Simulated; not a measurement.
# GaPNH (triplet): correlated methods under varied settings at distance Ga1–N2 = 1.421 Å

Aim: run GaPNH (triplet) at one geometry under a spread of methods and options, and see what each costs and gives.

Method: the settings change from run to run; program: unnamed code, Gaussian basis.

31 further runs of the same task are left out: 6 for a known fault of the program, 1 for a mislabelled method, 21 that didn't finish, 3 set aside as unsound or not needed.

### Step 1. The geometry

The geometry derives from a PBE0/def2-TZVP stationary point (not a proven minimum). One bond is set to the value named and the two fragments are kept rigid. No spin-orbit coupling is included. The filled d shell of Ga may be among the frozen orbitals whatever the setting's name suggests; the logs give the count.

4 atoms, charge 0, spin multiplicity 3.

Atoms are counted from 1 here; the program's logs count them from 0.

Bond lengths: Ga1–N2 1.421 Å, Ga1–H4 1.580 Å, N2–P3 1.530 Å. Angles: N2–Ga1–H4 120.1°, Ga1–N2–P3 169.0°.

### Step 2. BCCD(T) on UHF/cc-pVDZ

in.yaml

```yaml
crystal:
  periodic: [false, false, false]
  atoms:
    - {symbol: Ga, position_ang: [-0.000005, -0.359155, 0.854839]}
    - {symbol: N, position_ang: [-0.000042, -0.211465, -0.558466]}
    - {symbol: P, position_ang: [0.000015, -0.346952, -2.082208]}
    - {symbol: H, position_ang: [0.000031, 0.917572, 1.785835]}
basis:
  gaussian: {orbitals: cc-pVDZ}
magnetization: {spin_polarized: true, initial_magnetization: 2}
correlation: {method: bccd_t, electrons: outside_noble_gas, diis_vectors: 12}
output: {forces: true}
```

Launch:

```bash
dft run in.yaml --threads 1 --pin off --events-out ev --progress --plain --max-ram 2393MiB
```

The log of the run:

```text
Functional definition: HF
  name "HF"
  cite "Fock, Z. Phys. 61, 126 (1930) doi:10.1007/BF01340294"
  parent pbe
  exchange = exact_x
  correlation = 0
699 factors; integrals over basis functions are off by at most 8.9e-4 eV
mean field evaluation 1: about -63093.7545 eV, gradient 2.6e1 eV
mean field evaluation 2: about -63093.7722 eV, gradient 2.6e1 eV
mean field evaluation 4: about -63097.2346 eV, gradient 3.0e0 eV
mean field evaluation 8: about -63097.6689 eV, gradient 3.0e-1 eV
mean field evaluation 16: about -63093.7527 eV, gradient 2.6e1 eV
mean field evaluation 32: about -63096.7303 eV, gradient 2.1e-1 eV
mean field evaluation 64: about -63096.7311 eV, gradient 1.2e-3 eV
mean field evaluation 96: about -63096.7308 eV, gradient 6.2e-2 eV
mean field evaluation 128: about -63094.1206 eV, gradient 4.1e-1 eV
mean field evaluation 160: about -63094.2181 eV, gradient 1.7e-2 eV
mean field evaluation 192: about -63091.3825 eV, gradient 7.1e-1 eV
mean field -63097.67419583 eV, -2318.7967575571 hartree, gradient 2.8e-6 eV, S^2 2.233151; 8 other end points of the search recorded, 0 dependent functions left out
determinant -63097.67419583 eV, -2318.7967575571 hartree, with singles and doubles -63106.41788950 eV, -2319.1180823727 hartree
determinant -63096.73106090 eV, -2318.7620979877 hartree, with singles and doubles -63105.36895026 eV, -2319.0795345666 hartree
determinant -63095.18241759 eV, -2318.7051863956 hartree, with singles and doubles -63104.31819201 eV, -2319.0409199133 hartree
determinant -63094.21811983 eV, -2318.6697491066 hartree, with singles and doubles -63102.99420889 eV, -2318.9922644311 hartree
20 core orbitals not correlated: weight in the atoms' cores, before any rotation towards them, 0.693 or more for the frozen orbitals, at most 0.272 for the correlated occupied ones
reference -63097.67419583 eV, -2318.7967575571 hartree; 8, 6 occupied and 36, 38 virtual orbitals, 699 factors
second order -7.76951841 eV of doubles, -0.00000000 eV of singles
cycle   1  -8.70024887 eV  change    4.3e-2 eV  update   2.0e-2
cycle   2  -8.72289748 eV  change   -2.3e-2 eV  update   7.4e-3
cycle   3  -8.71110552 eV  change    1.2e-2 eV  update   5.1e-3
cycle   4  -8.70941721 eV  change    1.7e-3 eV  update   2.4e-3
cycle   5  -8.71038015 eV  change   -9.6e-4 eV  update   1.1e-3
cycle   6  -8.71094765 eV  change   -5.7e-4 eV  update   5.1e-4
cycle   7  -8.71091843 eV  change    2.9e-5 eV  update   2.8e-4
cycle   8  -8.71095676 eV  change   -3.8e-5 eV  update   1.8e-4
cycle   9  -8.71092979 eV  change    2.7e-5 eV  update   1.3e-4
cycle  10  -8.71090625 eV  change    2.4e-5 eV  update   7.5e-5
cycle  11  -8.71088395 eV  change    2.2e-5 eV  update   3.4e-5
cycle  12  -8.71088355 eV  change    4.0e-7 eV  update   1.5e-5
cycle  13  -8.71088372 eV  change   -1.7e-7 eV  update   6.3e-6
cycle  14  -8.71088418 eV  change   -4.6e-7 eV  update   2.6e-6
cycle  15  -8.71088423 eV  change   -4.6e-8 eV  update   9.8e-7
cycle  16  -8.71088415 eV  change    7.7e-8 eV  update   4.3e-7
perturbative correction -0.39130504 eV, -0.0143801950 hartree
the calculation of the forces begins
Total energy: -63106.77638503 eV, -2319.1312568404 hartree
Atom 0 at    -0.000005    -0.359155     0.854839 Å, force     0.000623    -1.792119    26.276633 eV/Å
Atom 1 at    -0.000042    -0.211465    -0.558466 Å, force    -0.000702     2.356235   -22.409351 eV/Å
Atom 2 at     0.000015    -0.346952    -2.082208 Å, force     0.000079    -0.299446    -4.389083 eV/Å
Atom 3 at     0.000031     0.917572     1.785835 Å, force    -0.000000    -0.264670     0.521801 eV/Å
Dipole moment:     0.000012    -0.125500    -0.012189 e Å
```

Wall time 16 s (1 thread of Arm Neoverse V2, shared host); peak memory 0.3 GiB.

From the report: ⟨S²⟩ of the determinant 2.233 (pure triplet: 2.00); correlation -9.1022 eV; largest double amplitude 0.05.

### Step 3. CCSD on UHF/cc-pVDZ

in.yaml: that of step 2 with these lines changed.

```diff
@@ -10,3 +10,2 @@
 magnetization: {spin_polarized: true, initial_magnetization: 2}
-correlation: {method: bccd_t, electrons: outside_noble_gas, diis_vectors: 12}
-output: {forces: true}
+correlation: {method: ccsd, electrons: outside_noble_gas}
```

The command is unchanged.

The log of the run:

```text
Functional definition: HF
  name "HF"
  cite "Fock, Z. Phys. 61, 126 (1930) doi:10.1007/BF01340294"
  parent pbe
  exchange = exact_x
  correlation = 0
699 factors; integrals over basis functions are off by at most 8.9e-4 eV
mean field evaluation 1: about -63093.7545 eV, gradient 2.6e1 eV
mean field evaluation 2: about -63093.7722 eV, gradient 2.6e1 eV
mean field evaluation 4: about -63097.2346 eV, gradient 3.0e0 eV
mean field evaluation 8: about -63097.6689 eV, gradient 3.0e-1 eV
mean field evaluation 16: about -63093.7527 eV, gradient 2.6e1 eV
mean field evaluation 32: about -63096.7303 eV, gradient 2.1e-1 eV
mean field evaluation 64: about -63096.7311 eV, gradient 1.2e-3 eV
mean field evaluation 96: about -63096.7308 eV, gradient 6.2e-2 eV
mean field evaluation 128: about -63094.1206 eV, gradient 4.1e-1 eV
mean field evaluation 160: about -63094.2181 eV, gradient 1.7e-2 eV
mean field evaluation 192: about -63091.3825 eV, gradient 7.1e-1 eV
mean field -63097.67419583 eV, -2318.7967575571 hartree, gradient 2.8e-6 eV, S^2 2.233151; 8 other end points of the search recorded, 0 dependent functions left out
determinant -63097.67419583 eV, -2318.7967575571 hartree, with singles and doubles -63106.41788950 eV, -2319.1180823727 hartree
determinant -63096.73106090 eV, -2318.7620979877 hartree, with singles and doubles -63105.36895026 eV, -2319.0795345666 hartree
determinant -63095.18241759 eV, -2318.7051863956 hartree, with singles and doubles -63104.31819201 eV, -2319.0409199133 hartree
determinant -63094.21811983 eV, -2318.6697491066 hartree, with singles and doubles -63102.99420889 eV, -2318.9922644311 hartree
20 core orbitals not correlated: weight in the atoms' cores, before any rotation towards them, 0.693 or more for the frozen orbitals, at most 0.272 for the correlated occupied ones
reference -63097.67419583 eV, -2318.7967575571 hartree; 8, 6 occupied and 36, 38 virtual orbitals, 699 factors
second order -7.76951841 eV of doubles, -0.00000000 eV of singles
cycle   1  -8.74406336 eV  change   -3.7e-4 eV  update   2.2e-3
cycle   2  -8.74544047 eV  change   -1.4e-3 eV  update   1.5e-3
cycle   3  -8.74515892 eV  change    2.8e-4 eV  update   5.9e-4
cycle   4  -8.74574014 eV  change   -5.8e-4 eV  update   3.0e-4
cycle   5  -8.74645967 eV  change   -7.2e-4 eV  update   1.0e-4
cycle   6  -8.74660753 eV  change   -1.5e-4 eV  update   4.6e-5
cycle   7  -8.74658592 eV  change    2.2e-5 eV  update   2.1e-5
cycle   8  -8.74658112 eV  change    4.8e-6 eV  update   1.1e-5
Total energy: -63106.42077695 eV, -2319.1181884847 hartree
```

Wall time 8.5 s (1 thread of Arm Neoverse V2, shared host).

From the report: ⟨S²⟩ of the determinant 2.233 (pure triplet: 2.00); correlation -8.7466 eV; T1 0.043; largest double amplitude 0.06.

### Step 4. HF/cc-pVDZ

in.yaml: that of step 3 with these lines changed.

```diff
@@ -9,3 +9,4 @@
   gaussian: {orbitals: cc-pVDZ}
-magnetization: {spin_polarized: true, initial_magnetization: 2}
-correlation: {method: ccsd, electrons: outside_noble_gas}
+magnetization: {spin_polarized: false, initial_magnetization: 2}
+hamiltonian: {xc: hf}
+output: {forces: true, orbitals: {seedname: orbitals}}
```

Launched as before.

The log of the run:

```text
Functional definition: HF
  name "HF"
  cite "Fock, Z. Phys. 61, 126 (1930) doi:10.1007/BF01340294"
  parent pbe
  exchange = exact_x
  correlation = 0
699 factors; integrals over basis functions are off by at most 8.9e-4 eV
mean field evaluation 1: about -63094.0188 eV, gradient 3.5e1 eV
mean field evaluation 2: about -63094.0363 eV, gradient 3.5e1 eV
mean field evaluation 4: about -63097.0444 eV, gradient 3.4e0 eV
mean field evaluation 8: about -63097.1529 eV, gradient 6.2e-1 eV
mean field evaluation 16: about -63097.2222 eV, gradient 1.3e-5 eV
mean field evaluation 32: about -63096.7246 eV, gradient 1.2e0 eV
mean field evaluation 64: about -63096.6964 eV, gradient 1.7e0 eV
mean field evaluation 96: about -63097.1968 eV, gradient 3.6e-1 eV
mean field -63097.22222651 eV, -2318.7801479908 hartree, gradient 1.3e-5 eV, S^2 2.000000; 5 other end points of the search recorded, 0 dependent functions left out
the calculation of the forces begins
reference -63097.22222651 eV, -2318.7801479908 hartree; 28, 26 occupied and 36, 38 virtual orbitals, 699 factors
Total energy: -63097.22222651 eV, -2318.7801479908 hartree
Atom 0 at    -0.000005    -0.359155     0.854839 Å, force     0.000638    -2.085682    26.653158 eV/Å
Atom 1 at    -0.000042    -0.211465    -0.558466 Å, force    -0.000607     2.205622   -26.012626 eV/Å
Atom 2 at     0.000015    -0.346952    -2.082208 Å, force    -0.000033     0.039936    -1.009263 eV/Å
Atom 3 at     0.000031     0.917572     1.785835 Å, force     0.000002    -0.159876     0.368731 eV/Å
Dipole moment:     0.000014    -0.120768    -0.313137 e Å
```

It took 3 s on 1 thread of Arm Neoverse V2, shared host.

### Step 5. MP2 on ROHF/cc-pVDZ

in.yaml: that of step 4 with these lines changed.

```diff
@@ -10,3 +10,3 @@
 magnetization: {spin_polarized: false, initial_magnetization: 2}
-hamiltonian: {xc: hf}
-output: {forces: true, orbitals: {seedname: orbitals}}
+correlation: {method: mp2, electrons: outside_noble_gas}
+scf: {lower_state_search: off}
```

Launched as before.

The log of the run:

```text
Functional definition: HF
  name "HF"
  cite "Fock, Z. Phys. 61, 126 (1930) doi:10.1007/BF01340294"
  parent pbe
  exchange = exact_x
  correlation = 0
these checks for a lower state are left out or cut short: stability, starts, cluster_reference, orbital_swaps, neighbouring_geometries, increment
699 factors; integrals over basis functions are off by at most 8.9e-4 eV
mean field evaluation 1: about -63094.0188 eV, gradient 3.5e1 eV
mean field evaluation 2: about -63094.0363 eV, gradient 3.5e1 eV
mean field evaluation 4: about -63097.0444 eV, gradient 3.4e0 eV
mean field evaluation 8: about -63097.1529 eV, gradient 6.2e-1 eV
mean field evaluation 16: about -63097.2222 eV, gradient 2.2e-6 eV
mean field -63097.22222651 eV, -2318.7801479908 hartree, gradient 3.3e-6 eV, S^2 2.000000; 0 other end points of the search recorded, 0 dependent functions left out
20 core orbitals not correlated: weight in the atoms' cores, before any rotation towards them, 0.701 or more for the frozen orbitals, at most 0.258 for the correlated occupied ones
reference -63097.22222651 eV, -2318.7801479908 hartree; 8, 6 occupied and 36, 38 virtual orbitals, 699 factors
second order -8.34821413 eV of doubles, -0.11311578 eV of singles
Total energy: -63105.68355642 eV, -2319.0910961297 hartree
Checks for a lower state left out: stability, starts, cluster_reference, orbital_swaps, neighbouring_geometries, increment
```

It took 0.78 s on 1 thread of Arm Neoverse V2, shared host.

(Part 1 of 2 ends here.)
